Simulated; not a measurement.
# K2LiAlF6: a trial structure relaxed, part 2 of 3

Aim: relax K2LiAlF6 from this start, structure reported for this formula (Fm-3m, No. 225), and see where it ends.

DFT PBE, scalar-relativistic, plane waves, PAW.

### 3 Rough relaxation on the coarse mesh

Contents of input.yaml:

```yaml
crystal:
  lattice:
    - [0.0, 3.921, 3.921]
    - [3.921, 0.0, 3.921]
    - [3.921, 3.921, 0.0]
  atoms:
    - { symbol: K, position: [0.25, 0.25, 0.25] }
    - { symbol: K, position: [0.75, 0.75, 0.75] }
    - { symbol: Li, position: [0.5, 0.5, 0.5] }
    - { symbol: Al, position: [0.0, 0.0, 0.0] }
    - { symbol: F, position: [0.7689, 0.2311, 0.2311] }
    - { symbol: F, position: [0.2311, 0.7689, 0.2311] }
    - { symbol: F, position: [0.2311, 0.7689, 0.7689] }
    - { symbol: F, position: [0.7689, 0.2311, 0.7689] }
    - { symbol: F, position: [0.2311, 0.2311, 0.7689] }
    - { symbol: F, position: [0.7689, 0.7689, 0.2311] }
basis:
  ecutwfc: 420
kpoints:
  mp_grid: { grid: [4, 4, 4] }
hamiltonian:
  xc: pbe
scf:
  occupations: { method: gaussian, width: 0.1 }
  lower_state_search: "off"
output:
  forces: true
  stress: true
  eigenvalues: true
relax:
  adjacent_minimum: "off"
  f_tol: 0.04
  max_steps: 70
  cell: { stress_tol: 0.4 }
```

Started as:

```sh
$ dft run input.yaml --threads 1 --pin off --max-ram 2560MiB --backend cpu --events-out ev --progress --plain --runs-dir out
```

What it wrote:

```text
Warning: RAYON_NUM_THREADS=1 ignored (pool sized by the plan → 1); use --threads N
Engine: dft, aarch64-unknown-linux-gnu
Pseudopotentials: kind: paw
Pseudopotential: K, paw, valence charge 9, recommended cutoff 420 eV (normal), K.paw
Pseudopotential: Li, paw, valence charge 3, recommended cutoff 420 eV (normal), Li.paw
Pseudopotential: Al, paw, valence charge 3, recommended cutoff 420 eV (normal), Al.paw
Pseudopotential: F, paw, valence charge 7, recommended cutoff 420 eV (normal), F.paw
Functional definition: PBE
  parameter kappa = 0.804
  parameter beta = 0.06672455060314922
  exchange = pbe_x(kappa = kappa, mu = beta*pi^2/3)
  correlation = pbe_c(beta = beta)
Crystal: 10 atoms, lattice volume = 120.565 Å³
Basis set: ecut = 420 eV, 2397 PW (Γ), exchange–correlation on 80×80×80 points (8 copies of the dense FFT grid, shifted against one another)
Bands: 43, of which v1, the nominal top of the filled ones, is band 33 counted from 1 (32 counted from 0)
Symmetry: 48 space group operations
Space group: Fm-3m (ITA 225), of the structure as read, at distance tolerance 4.9e-5 Å
k-points: 8 of 64
Non-local potential: K, projectors of the file, l = 0: 3, l = 1: 2, l = 2: 2
Non-local potential: Li, projectors of the file, l = 0: 3, l = 1: 2, l = 2: 1
Non-local potential: Al, projectors of the file, l = 0: 2, l = 1: 2, l = 2: 1
Non-local potential: F, projectors of the file, l = 0: 2, l = 1: 2, l = 2: 1
PAW form: soft (Blöchl's): semilocal exchange-correlation on the pseudo side does not see the compensation charge
PAW one-centre angular grid: K, 110 points (default); XC on 64 Gauss nodes
PAW one-centre angular grid: Li, 110 points (default); XC on 64 Gauss nodes
PAW one-centre angular grid: Al, 110 points (default); XC on 64 Gauss nodes
PAW one-centre angular grid: F, 110 points (default); XC on 64 Gauss nodes
Initial density: superposition of atomic densities (neutral atoms: chi_scale 0, normalization atom), corrected by the library's trained network
Initial wavefunctions: pseudopotential atomic-orbital guess
Functional: x = pbe(κ = 0.804, μ = 0.2195149727645171), c = pbe(β = 0.06672455060314922)
SCF iter   1: F=—  HF=-8683.202874 eV  |F-HF|=—  |Δ(HF+E_count)|=         —  Δρ=4.67e-4  dr2=6.53e-5  ethr=1.77e-3  ⟨swp⟩=9.8  Hψ=1772  notcnv=0
preconditioner: auto → Resta (q_TF=auto, 2.468 Å⁻¹)  ε∞=2.9  [insulator: Δε(μ)=7.874 eV  Ē_g=19.641 eV  σ=0.100 eV  W_gap=1.00  n_scr=26 (ndim 8)  ℏωp=27.1 eV  f_vac=0.020  D(μ)=0.00/eV (n_scr^D=0)  ε∞_Penn≈2.9]
SCF iter   2: F=—  HF=-8683.203324 eV  |F-HF|=—  |Δ(HF+E_count)|=   4.49e-4  Δρ=3.20e-4  dr2=6.07e-5  ethr=9.89e-8  ⟨swp⟩=2.8  Hψ=720  notcnv=0
SCF iter   3: F=—  HF=-8683.203525 eV  |F-HF|=—  |Δ(HF+E_count)|=   2.01e-4  Δρ=1.43e-4  dr2=1.19e-5  ethr=9.19e-8  ⟨swp⟩=2.0  Hψ=521  notcnv=0
SCF iter   4: F=—  HF=-8683.203548 eV  |F-HF|=—  |Δ(HF+E_count)|=   2.34e-5  Δρ=9.02e-5  dr2=6.37e-6  ethr=1.80e-8  ⟨swp⟩=2.1  Hψ=485  notcnv=0
SCF iter   5: F=—  HF=-8683.203547 eV  |F-HF|=—  |Δ(HF+E_count)|=   9.19e-7  Δρ=3.27e-5  dr2=9.54e-7  ethr=9.65e-9  ⟨swp⟩=2.5  Hψ=481  notcnv=0
SCF iter   6: F=-8683.203547 eV  HF=-8683.203547 eV  |F-HF|=5.36e-8  |Δ(HF+E_count)|=   2.17e-7  Δρ=8.37e-6  dr2=6.86e-8  ethr=1.52e-10  ⟨swp⟩=7.4  Hψ=1520  notcnv=0
SCF 1 converged in 6 iterations: F = -8683.203547 eV  dr2 = 6.86e-8
relax step   1: F+E_penalty+E_count = -8683.20354701 eV  Δ(F+E_penalty+E_count) = +0.000e0 eV  max|allowed force component| = 4.479e-1 eV/Å  Δτ_max = 0.0000 Å  P = +4.352 GPa  Ω = 120.565 Å³  (6 SCF iters, dr2 threshold 1.00e-7 eV, accepted)
Crystal: 10 atoms, lattice volume = 124.220 Å³
Basis set: ecut = 420 eV, 2421 PW (Γ), exchange–correlation on 80×80×80 points (8 copies of the dense FFT grid, shifted against one another)
Initial density: handed on by an earlier stage of this run
Initial wavefunctions: those handed on with the density
iter 1 solved again at ethr=5.18e-6 eV; its pass at ethr=3.10e-3 eV (dr2=3.42e-3 eV) is discarded
SCF iter   1: F=—  HF=-8683.252236 eV  |F-HF|=—  |Δ(HF+E_count)|=         —  Δρ=1.76e-3  dr2=3.35e-3  ethr=5.18e-6  ⟨swp⟩=1.4  Hψ=1541  notcnv=0
preconditioner: auto → Resta (q_TF=auto, 2.455 Å⁻¹)  ε∞=2.9  [insulator: Δε(μ)=7.676 eV  Ē_g=19.493 eV  σ=0.100 eV  W_gap=1.00  n_scr=26 (ndim 8)  ℏωp=26.7 eV  f_vac=0.023  D(μ)=0.00/eV (n_scr^D=0)  ε∞_Penn≈2.9]
SCF iter   2: F=—  HF=-8683.251051 eV  |F-HF|=—  |Δ(HF+E_count)|=   1.18e-3  Δρ=8.74e-4  dr2=1.00e-3  ethr=5.08e-6  ⟨swp⟩=2.0  Hψ=392  notcnv=0
SCF iter   3: F=—  HF=-8683.250692 eV  |F-HF|=—  |Δ(HF+E_count)|=   3.59e-4  Δρ=2.85e-4  dr2=6.14e-5  ethr=1.52e-6  ⟨swp⟩=2.1  Hψ=554  notcnv=0
SCF iter   4: F=—  HF=-8683.250582 eV  |F-HF|=—  |Δ(HF+E_count)|=   1.10e-4  Δρ=1.35e-4  dr2=1.13e-5  ethr=9.31e-8  ⟨swp⟩=2.1  Hψ=584  notcnv=0
SCF iter   5: F=-8683.250581 eV  HF=-8683.250581 eV  |F-HF|=3.75e-7  |Δ(HF+E_count)|=   9.19e-7  Δρ=2.00e-5  dr2=2.62e-7  ethr=1.52e-9  ⟨swp⟩=4.2  Hψ=1431  notcnv=0
SCF 2 converged in 5 iterations: F = -8683.250581 eV  dr2 = 2.62e-7
relax step   2: F+E_penalty+E_count = -8683.25058120 eV  Δ(F+E_penalty+E_count) = -4.703e-2 eV  max|allowed force component| = 2.879e-1 eV/Å  Δτ_max = 0.0048 Å  P = +1.865 GPa  Ω = 124.220 Å³  energy of the carried Pulay correction = -1.284e-2 eV  (5 SCF iters, dr2 threshold 1.00e-6 eV, accepted)
Crystal: 10 atoms, lattice volume = 126.166 Å³
Basis set: ecut = 420 eV, 2445 PW (Γ), exchange–correlation on 80×80×80 points (8 copies of the dense FFT grid, shifted against one another)
iter 1 solved again at ethr=2.04e-6 eV; its pass at ethr=3.10e-3 eV (dr2=1.35e-3 eV) is discarded
SCF iter   1: F=—  HF=-8683.262497 eV  |F-HF|=—  |Δ(HF+E_count)|=         —  Δρ=1.75e-3  dr2=1.32e-3  ethr=2.04e-6  ⟨swp⟩=1.5  Hψ=1576  notcnv=0
preconditioner: auto → Resta (q_TF=auto, 2.449 Å⁻¹)  ε∞=2.9  [insulator: Δε(μ)=7.527 eV  Ē_g=19.387 eV  σ=0.100 eV  W_gap=1.00  n_scr=26 (ndim 8)  ℏωp=26.4 eV  f_vac=0.025  D(μ)=0.00/eV (n_scr^D=0)  ε∞_Penn≈2.9]
SCF iter   2: F=—  HF=-8683.262067 eV  |F-HF|=—  |Δ(HF+E_count)|=   4.30e-4  Δρ=7.54e-4  dr2=2.95e-4  ethr=2.00e-6  ⟨swp⟩=3.0  Hψ=635  notcnv=0
SCF iter   3: F=—  HF=-8683.261882 eV  |F-HF|=—  |Δ(HF+E_count)|=   1.85e-4  Δρ=3.06e-4  dr2=6.02e-5  ethr=4.47e-7  ⟨swp⟩=2.1  Hψ=507  notcnv=0
SCF iter   4: F=—  HF=-8683.261876 eV  |F-HF|=—  |Δ(HF+E_count)|=   6.24e-6  Δρ=6.25e-5  dr2=3.34e-6  ethr=9.13e-8  ⟨swp⟩=2.0  Hψ=536  notcnv=0
SCF iter   5: F=-8683.261878 eV  HF=-8683.261878 eV  |F-HF|=8.99e-8  |Δ(HF+E_count)|=   2.34e-6  Δρ=8.67e-6  dr2=5.72e-8  ethr=1.52e-9  ⟨swp⟩=6.0  Hψ=1266  notcnv=0
SCF 3 converged in 5 iterations: F = -8683.261878 eV  dr2 = 5.72e-8
relax step   3: F+E_penalty+E_count = -8683.26187827 eV  Δ(F+E_penalty+E_count) = -1.130e-2 eV  max|allowed force component| = 4.560e-2 eV/Å  Δτ_max = 0.0060 Å  P = +0.124 GPa  Ω = 126.166 Å³  energy of the carried Pulay correction = -1.952e-2 eV  (5 SCF iters, dr2 threshold 1.00e-6 eV, accepted)
Crystal: 10 atoms, lattice volume = 126.156 Å³
iter 1 solved again at ethr=6.32e-8 eV; its pass at ethr=3.10e-3 eV (dr2=4.17e-5 eV) is discarded
SCF iter   1: F=—  HF=-8683.262371 eV  |F-HF|=—  |Δ(HF+E_count)|=         —  Δρ=4.18e-4  dr2=4.16e-5  ethr=6.32e-8  ⟨swp⟩=2.4  Hψ=1264  notcnv=0
preconditioner: auto → Resta (q_TF=auto, 2.449 Å⁻¹)  ε∞=2.9  [insulator: Δε(μ)=7.515 eV  Ē_g=19.381 eV  σ=0.100 eV  W_gap=1.00  n_scr=26 (ndim 8)  ℏωp=26.4 eV  f_vac=0.023  D(μ)=0.00/eV (n_scr^D=0)  ε∞_Penn≈2.9]
SCF iter   2: F=—  HF=-8683.262250 eV  |F-HF|=—  |Δ(HF+E_count)|=   1.21e-4  Δρ=2.00e-4  dr2=7.86e-6  ethr=6.31e-8  ⟨swp⟩=2.0  Hψ=488  notcnv=0
SCF iter   3: F=—  HF=-8683.262250 eV  |F-HF|=—  |Δ(HF+E_count)|=   2.81e-7  Δρ=6.31e-5  dr2=1.39e-6  ethr=1.19e-8  ⟨swp⟩=2.0  Hψ=382  notcnv=0
SCF iter   4: F=-8683.262250 eV  HF=-8683.262250 eV  |F-HF|=8.71e-9  |Δ(HF+E_count)|=   1.63e-7  Δρ=4.55e-6  dr2=2.20e-8  ethr=1.97e-10  ⟨swp⟩=3.1  Hψ=1320  notcnv=0
SCF 4 converged in 4 iterations: F = -8683.262250 eV  dr2 = 2.20e-8
relax step   4: F+E_penalty+E_count = -8683.26224988 eV  Δ(F+E_penalty+E_count) = -3.716e-4 eV  max|allowed force component| = 4.311e-3 eV/Å  Δτ_max = 0.0022 Å  P = -0.003 GPa  Ω = 126.156 Å³  energy of the carried Pulay correction = -1.948e-2 eV  (4 SCF iters, dr2 threshold 1.30e-7 eV, accepted)
Initial wavefunctions: pseudopotential atomic-orbital guess (no wavefunctions were taken with the density)
iter 1 solved again at ethr=2.44e-7 eV; its pass at ethr=3.10e-3 eV (dr2=1.61e-4 eV) is discarded
SCF iter   1: F=—  HF=-8683.288213 eV  |F-HF|=—  |Δ(HF+E_count)|=         —  Δρ=5.59e-4  dr2=5.69e-5  ethr=2.44e-7  ⟨swp⟩=2.6  Hψ=2432  notcnv=0
preconditioner: auto → Resta (q_TF=auto, 2.449 Å⁻¹)  ε∞=2.9  [insulator: Δε(μ)=7.517 eV  Ē_g=19.383 eV  σ=0.100 eV  W_gap=1.00  n_scr=26 (ndim 8)  ℏωp=26.4 eV  f_vac=0.023  D(μ)=0.00/eV (n_scr^D=0)  ε∞_Penn≈2.9]
SCF iter   2: F=—  HF=-8683.288383 eV  |F-HF|=—  |Δ(HF+E_count)|=   1.70e-4  Δρ=2.36e-4  dr2=1.35e-5  ethr=8.63e-8  ⟨swp⟩=2.0  Hψ=582  notcnv=0
SCF iter   3: F=—  HF=-8683.288456 eV  |F-HF|=—  |Δ(HF+E_count)|=   7.38e-5  Δρ=1.03e-4  dr2=1.71e-6  ethr=2.05e-8  ⟨swp⟩=2.4  Hψ=424  notcnv=0
SCF iter   4: F=—  HF=-8683.288479 eV  |F-HF|=—  |Δ(HF+E_count)|=   2.22e-5  Δρ=2.31e-6  dr2=6.00e-9  ethr=9.70e-12  ⟨swp⟩=5.0  Hψ=1606  notcnv=0
SCF iter   5: F=-8683.288479 eV  HF=-8683.288479 eV  |F-HF|=6.18e-11  |Δ(HF+E_count)|=   7.57e-9  Δρ=3.78e-7  dr2=1.92e-10  ethr=9.09e-12  ⟨swp⟩=1.6  Hψ=1082  notcnv=0
SCF 5 converged in 5 iterations: F = -8683.288479 eV  dr2 = 1.92e-10
relax step   5: F+E_penalty+E_count = -8683.28847858 eV  Δ(F+E_penalty+E_count) = -2.623e-2 eV  max|allowed force component| = 3.906e-3 eV/Å  Δτ_max = 0.0000 Å  P = +0.435 GPa  Ω = 126.156 Å³  stress off target by 4.35e-1 GPa  SCF on the basis re-selected at this cell (its energy is not comparable with the rows above)  (5 SCF iters)
basis re-selected at this cell: Δ(F+E_penalty+E_count) = -2.623e-2 eV, ΔP = +0.438 GPa vs the last step (what re-selecting the basis moved, of the pressure what is left beyond the Pulay correction that the steps carried, after the strain that the cell walked since its last selection, with what the two solves' SCF thresholds leave and, on support functions, any second-order correction that the steps lacked; it is no measure of the basis error at this ecutwfc). This SCF's stress stands 4.35e-1 GPa from its target on what of the cell is left free (relax.cell.stress_tol is 4.00e-1 GPa) and its largest allowed force component is 3.91e-3 eV/Å (relax.f_tol is 4.00e-2 eV/Å): not within both, so this SCF does not close the relaxation
Crystal: 10 atoms, lattice volume = 127.072 Å³
iter 1 solved again at ethr=3.82e-7 eV; its pass at ethr=3.10e-3 eV (dr2=2.52e-4 eV) is discarded
SCF iter   1: F=—  HF=-8683.286755 eV  |F-HF|=—  |Δ(HF+E_count)|=         —  Δρ=5.44e-4  dr2=2.42e-4  ethr=3.82e-7  ⟨swp⟩=2.2  Hψ=1541  notcnv=0
preconditioner: auto → Resta (q_TF=auto, 2.446 Å⁻¹)  ε∞=2.9  [insulator: Δε(μ)=7.474 eV  Ē_g=19.349 eV  σ=0.100 eV  W_gap=1.00  n_scr=26 (ndim 8)  ℏωp=26.4 eV  f_vac=0.024  D(μ)=0.00/eV (n_scr^D=0)  ε∞_Penn≈2.9]
SCF iter   2: F=—  HF=-8683.286560 eV  |F-HF|=—  |Δ(HF+E_count)|=   1.95e-4  Δρ=2.95e-4  dr2=7.13e-5  ethr=3.67e-7  ⟨swp⟩=2.0  Hψ=388  notcnv=0
SCF iter   3: F=—  HF=-8683.286536 eV  |F-HF|=—  |Δ(HF+E_count)|=   2.34e-5  Δρ=8.29e-5  dr2=6.01e-6  ethr=1.08e-7  ⟨swp⟩=2.9  Hψ=659  notcnv=0
SCF iter   4: F=—  HF=-8683.286535 eV  |F-HF|=—  |Δ(HF+E_count)|=   1.18e-6  Δρ=3.21e-5  dr2=7.52e-7  ethr=9.11e-9  ⟨swp⟩=2.0  Hψ=563  notcnv=0
SCF iter   5: F=-8683.286535 eV  HF=-8683.286535 eV  |F-HF|=1.87e-8  |Δ(HF+E_count)|=   3.22e-8  Δρ=7.69e-6  dr2=3.94e-8  ethr=7.15e-10  ⟨swp⟩=6.0  Hψ=1238  notcnv=0
SCF 6 converged in 5 iterations: F = -8683.286535 eV  dr2 = 3.94e-8
relax step   6: F+E_penalty+E_count = -8683.28653510 eV  Δ(F+E_penalty+E_count) = +1.943e-3 eV  max|allowed force component| = 4.060e-4 eV/Å  Δτ_max = 0.0028 Å  P = +0.049 GPa  Ω = 127.072 Å³  energy of the carried Pulay correction = -3.292e-3 eV  (5 SCF iters, dr2 threshold 4.72e-7 eV, accepted)
iter 1 solved again at ethr=8.92e-8 eV; its pass at ethr=3.10e-3 eV (dr2=5.89e-5 eV) is discarded
SCF iter   1: F=—  HF=-8683.290535 eV  |F-HF|=—  |Δ(HF+E_count)|=         —  Δρ=9.43e-5  dr2=1.45e-6  ethr=8.92e-8  ⟨swp⟩=3.0  Hψ=2493  notcnv=0
preconditioner: auto → Resta (q_TF=auto, 2.446 Å⁻¹)  ε∞=2.9  [insulator: Δε(μ)=7.466 eV  Ē_g=19.342 eV  σ=0.100 eV  W_gap=1.00  n_scr=26 (ndim 8)  ℏωp=26.4 eV  f_vac=0.024  D(μ)=0.00/eV (n_scr^D=0)  ε∞_Penn≈2.9]
SCF iter   2: F=—  HF=-8683.290429 eV  |F-HF|=—  |Δ(HF+E_count)|=   1.07e-4  Δρ=4.21e-5  dr2=3.89e-7  ethr=2.20e-9  ⟨swp⟩=2.0  Hψ=608  notcnv=0
SCF iter   3: F=—  HF=-8683.290434 eV  |F-HF|=—  |Δ(HF+E_count)|=   5.45e-6  Δρ=1.53e-5  dr2=3.66e-8  ethr=5.90e-10  ⟨swp⟩=2.2  Hψ=424  notcnv=0
SCF iter   4: F=-8683.290435 eV  HF=-8683.290435 eV  |F-HF|=6.26e-10  |Δ(HF+E_count)|=   6.04e-7  Δρ=5.31e-7  dr2=1.98e-10  ethr=9.70e-12  ⟨swp⟩=6.5  Hψ=1260  notcnv=0
SCF 7 converged in 4 iterations: F = -8683.290435 eV  dr2 = 1.98e-10
relax step   7: F+E_penalty+E_count = -8683.29043500 eV  Δ(F+E_penalty+E_count) = -3.900e-3 eV  max|allowed force component| = 2.623e-4 eV/Å  Δτ_max = 0.0000 Å  P = +0.074 GPa  Ω = 127.072 Å³  stress off target by 7.35e-2 GPa  SCF on the basis re-selected at this cell (its energy is not comparable with the rows above)  (4 SCF iters)
basis re-selected at this cell: Δ(F+E_penalty+E_count) = -3.900e-3 eV, ΔP = +0.024 GPa vs the last step (what re-selecting the basis moved, of the pressure what is left beyond the Pulay correction that the steps carried, after the strain that the cell walked since its last selection, with what the two solves' SCF thresholds leave and, on support functions, any second-order correction that the steps lacked; it is no measure of the basis error at this ecutwfc). This SCF's stress stands 7.35e-2 GPa from its target on what of the cell is left free (relax.cell.stress_tol is 4.00e-1 GPa) and its largest allowed force component is 2.62e-4 eV/Å (relax.f_tol is 4.00e-2 eV/Å): within both
SCF converged after 4 iterations
Free energy (F): -8683.290435 eV
Harris-Foulkes:  -8683.290435 eV  (|F-HF|=6.26e-10)
Internal energy: -8683.290435 eV  (E = F + TS)
E sigma→0 (E₀):  -8683.290435 eV
Fermi energy:    5.589757 eV
--- Per-component energies (eV) ---
  E_band       = -463.234183
  E_kinetic    = 1803.990794
  E_local      = -4501.979801  (includes V_loc(G=0)·N_el)
  E_nonlocal   = 440.770282
  E_hartree    = 1629.519781
  E_xc         = -805.284019
  E_vxc        = -993.710952  (∫ρ·V_xc dr)
  E_paw        = -3255.887668  (= ΣΔE_a)
  E_vpaw       = -471.357094  (= ΣTr[D̂ρ^β])
  E_aug_tail   = 0.012453  (compensation charges beyond the density's cutoff)
  E_ewald      = -3994.432257
  E_smearing   = -0.000000  (= −TS)
  E_closure    = 0.000000  (closes the sum)
  Σ components = -8683.290435   (vs F -8683.290435, Δ=0.00e0)
--- Forces (eV/Å), atoms counted from 1 ---
  atom   1  K      0.00000000     0.00000000     0.00000000
  atom   2  K      0.00000000    -0.00000000    -0.00000000
  atom   3  Li     0.00000000    -0.00000000     0.00000000
  atom   4  Al    -0.00000000    -0.00000000     0.00000000
  atom   5  F     -0.00026234    -0.00000000     0.00000000
  atom   6  F      0.00000000    -0.00026234     0.00000000
  atom   7  F      0.00026234     0.00000000    -0.00000000
  atom   8  F     -0.00000000     0.00026234     0.00000000
  atom   9  F      0.00000000    -0.00000000    -0.00026234
  atom  10  F     -0.00000000     0.00000000     0.00026234
  max |Σ_I F_I| component: 1.39e-18 eV/Å
--- Stress (GPa, compression-positive) ---
        0.073524       0.000000      -0.000000
        0.000000       0.073524       0.000000
       -0.000000      -0.000000       0.073524
  P = ⅓ Tr σ = 0.0735 GPa (0.735 kbar)
--- Band table (eV; the first three rows and the last of 8) ---
  k-point 0: bands = ["-39.9282", "-23.7106", "-23.6489", "-18.6299", "-18.0075", "-18.0075", "-18.0075", "-17.7298", "-17.7298", "-7.3774", "-7.3774", "-7.3774", "-7.1963", "-7.1963", "-7.1963", "-2.6100", "-1.0134", "-1.0134", "-1.0134", "0.0049", "0.0049", "0.0049", "0.6417", "0.6417", "1.1762", "1.1762", "1.1762", "1.4341", "1.4341", "1.4341", "1.8560", "1.8560", "1.8560", "9.3220", "12.0957", "12.0957", "12.1897", "12.1897", "12.1897", "14.2835", "14.2835", "14.2835", "15.0073"]
  k-point 1: bands = ["-39.9282", "-23.6987", "-23.6552", "-18.6115", "-18.0554", "-17.9875", "-17.9875", "-17.7545", "-17.7545", "-7.3311", "-7.3311", "-7.2795", "-7.2013", "-7.2013", "-7.1534", "-2.4571", "-1.1425", "-0.8386", "-0.8386", "-0.0847", "0.0538", "0.0538", "0.4800", "0.4800", "1.0228", "1.0228", "1.0408", "1.2449", "1.4012", "1.4012", "1.7247", "1.7247", "1.7782", "10.0219", "12.2676", "12.4876", "12.4876", "12.7248", "12.7248", "14.3694", "14.3694", "14.4760", "15.0685"]
  k-point 2: bands = ["-39.9282", "-23.6744", "-23.6739", "-18.5892", "-18.1070", "-17.9621", "-17.9621", "-17.7845", "-17.7845", "-7.2521", "-7.2521", "-7.2388", "-7.2388", "-7.1511", "-7.1374", "-2.2793", "-1.2792", "-0.5672", "-0.5672", "-0.1259", "0.0482", "0.0482", "0.2904", "0.2904", "0.6009", "0.8366", "0.8366", "1.3435", "1.3774", "1.3774", "1.6124", "1.6124", "1.6718", "11.2220", "11.7561", "13.0824", "13.0824", "13.4869", "13.4869", "14.3109", "14.3109", "14.3261", "14.3261"]
  k-point 7: bands = ["-39.9282", "-23.6722", "-23.6722", "-18.5723", "-18.0493", "-18.0157", "-18.0157", "-17.8011", "-17.7612", "-7.2394", "-7.2231", "-7.2079", "-7.2079", "-7.1236", "-7.1143", "-2.0913", "-0.9494", "-0.7982", "-0.7982", "-0.1725", "-0.1725", "0.1456", "0.2964", "0.3113", "0.8612", "0.8612", "1.0469", "1.0469", "1.1065", "1.1974", "1.3316", "1.6317", "1.6317", "12.4275", "12.5943", "12.5943", "12.7648", "13.5532", "13.5532", "13.9257", "14.6327", "14.7011", "14.7011"]
--- Relaxed structure (5 steps of the walk, 5 accepted, 2 SCFs on fresh bases) ---
  F+E_penalty+E_count = -8683.29043500 eV   max|allowed force component| = 2.623e-4 eV/Å   (the final SCF, on the basis selected at the relaxed cell)
  cell:  # Å, volume = 127.0723 Å³
    - [6.209982466646688e-35, 3.9903134405995786, 3.9903134405995786]
    - [3.9903134405995786, 1.910764732180328e-34, 3.9903134405995786]
    - [3.9903134405995786, 3.9903134405995786, -1.5923037602799582e-36]
  atoms:
    - { symbol: K, position: [0.24999999999999997, 0.24999999999999997, 0.24999999999999997] }
    - { symbol: K, position: [0.7499999999999999, 0.7499999999999999, 0.7499999999999999] }
    - { symbol: Li, position: [0.49999999999999994, 0.49999999999999994, 0.49999999999999994] }
    - { symbol: Al, position: [-1.2166512519602637e-19, -5.530232963455838e-20, 4.424186370764592e-20] }
    - { symbol: F, position: [0.7688066929534452, 0.23119330704655466, 0.23119330704655466] }
    - { symbol: F, position: [0.23119330704655466, 0.7688066929534452, 0.23119330704655466] }
    - { symbol: F, position: [0.23119330704655472, 0.7688066929534452, 0.7688066929534452] }
    - { symbol: F, position: [0.7688066929534452, 0.23119330704655472, 0.7688066929534452] }
    - { symbol: F, position: [0.23119330704655464, 0.23119330704655464, 0.7688066929534453] }
    - { symbol: F, position: [0.7688066929534452, 0.7688066929534452, 0.23119330704655472] }
```

Wall time 21 s (1 thread of Arm Neoverse V1, shared host); peak memory 0.39 GiB.

Step by step:

```csv
step,E - E(step 1) (eV/cell),largest force component (eV/Å),pressure (GPa),volume (Å³)
1,0.0000,0.4479,4.35,120.56
2,-0.0470,0.2879,1.87,124.22
3,-0.0583,0.0456,0.12,126.17
4,-0.0587,0.0043,0.00,126.16
5,-0.0849,0.0039,0.43,126.16
6,-0.0830,0.0004,0.05,127.07
7,-0.0869,0.0003,0.07,127.07
```

Step 1 is the start. Steps 5, 7 each repeat the geometry before them on a plane-wave basis chosen anew, so the energy can jump there without any move.

Lengths and angles in the start's conventional setting:

|  | before | after | change |
| --- | --- | --- | --- |
| a (Å) | 7.842 | 7.981 | +1.8 % |
| b (Å) | 7.842 | 7.981 | +1.8 % |
| c (Å) | 7.842 | 7.981 | +1.8 % |
| volume (Å³/atom) | 12.06 | 12.71 | +5.4 % |
| shortest distance (Å) | 1.812 | 1.845 | +1.8 % |
| space group (0.01 Å) | Fm-3m | Fm-3m | same |

The run keeps the 48 symmetry operations of the start, so it could not have lowered the symmetry.

(Part 2 of 3 ends here.)
